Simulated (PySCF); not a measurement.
# LiI: from the state search to spectroscopic constants

What are the lowest state that PBE0 finds, the bond length, vibrational wavenumber and bond energy of LiI, and how much do these hang on the method?

Computed with PySCF 2.14.0. Level: Li def2-SVP, I def2-SVP with ECP28, scalar-relativistic core potentials.

1 further run of the same task is left out (it didn't finish).

**1. Input**

A driver script around PySCF takes these settings:

| Quantity | Value |
| --- | --- |
| atoms | Li, I |
| charge | 0 |
| basis | Li def2-SVP, I def2-SVP with ECP28 |
| Hamiltonian | scalar-relativistic core potentials |
| basis functions | 35 |
| electrons treated | 28 |
| masses in u | 7.0160, 126.9045 |
| levels | PBE0, PBE, r²SCAN, BP86, B2PLYP, TPSSh, LC-ωPBE, HF, MP2, SCS-MP2, CCSD, CCSD(T) |
| grid | 80 radial by 434 angular points |
| occupations | held fixed by the projection of orbital angular momentum |
| dissociation limit | Li + I, each in its ground configuration |
| starting distance in angstrom | 2.595 |
| values of 2S to try | 0, 2 |

Launch:

```bash
$ OMP_NUM_THREADS=1 python dia.py task.json out
```

After this run come: The PBE0 curve of the state that the search chose; PBE; r²SCAN (meta-GGA); BP86; B2PLYP (double hybrid); TPSSh (hybrid meta-GGA); LC-ωPBE (range-separated hybrid); RHF; MP2 and coupled cluster.

**Question.** What will these runs give? Wanted: for each run, Re; ωe; De; μ.

**Answer**, as computed:

Lowest PBE0 solution found, without spin–orbit coupling: ¹Σ⁺ (singlet), closed shell. The other levels ran on it alone.

```csv
level,Re (Å),ωe (cm⁻¹),De (eV),μ (D)
RHF,2.419,490,2.83,-7.92
RHF-MP2,2.412,492,3.50,n/a
RHF-SCS-MP2,2.414,490,3.43,n/a
RHF-CCSD,2.412,491,3.40,n/a
RHF-CCSD(T),2.412,490,3.42,n/a
PBE,2.388,494,3.69,-7.00
BP86,2.399,485,3.73,-7.15
r²SCAN,2.400,491,3.81,-7.47
TPSSh,2.393,494,3.78,-7.32
PBE0,2.384,500,3.70,-7.31
LC-ωPBE,2.378,506,3.64,-7.57
B2PLYP,2.390,500,3.65,-7.43
measured,2.391924,498.16,n/a,n/a
```

De is counted to Li + I in their ground configurations. A positive dipole means Li(−)I(+).

Measured values: Huber and Herzberg, Constants of Diatomic Molecules, 1979.

Differences from the measured constants:

```csv
level,Re (mÅ),ωe (%)
RHF,+27,-1.7
RHF-MP2,+20,-1.3
RHF-SCS-MP2,+22,-1.6
RHF-CCSD,+20,-1.5
RHF-CCSD(T),+21,-1.6
PBE,-4,-0.9
BP86,+7,-2.6
r²SCAN,+8,-1.5
TPSSh,+2,-0.8
PBE0,-8,+0.4
LC-ωPBE,-14,+1.6
B2PLYP,-2,+0.3
```

What this shows: Judged by the measured constants: best bond length TPSSh and B2PLYP (2 mÅ off), worst RHF (+27 mÅ); best wavenumber B2PLYP (+0.3 %), worst BP86 (-2.6 %). In a basis this small the correlated methods are far from their limit, so the ranking is that of method and basis together. Of the levels with a De here, RHF gives the least (2.83 eV) and r²SCAN the most (3.81 eV).

Correlated steps freeze 4 core orbitals. Spin–orbit coupling is left out, which matters for elements this heavy, above all for dissociation energies. B2PLYP dipoles, levels and charges come from its SCF part alone.

**Sources of the measured values.**

Huber and Herzberg, Constants of Diatomic Molecules, 1979 reports, for the gas: bond length Re 2.39192 Å; harmonic wavenumber ωe 498.16 cm⁻¹.
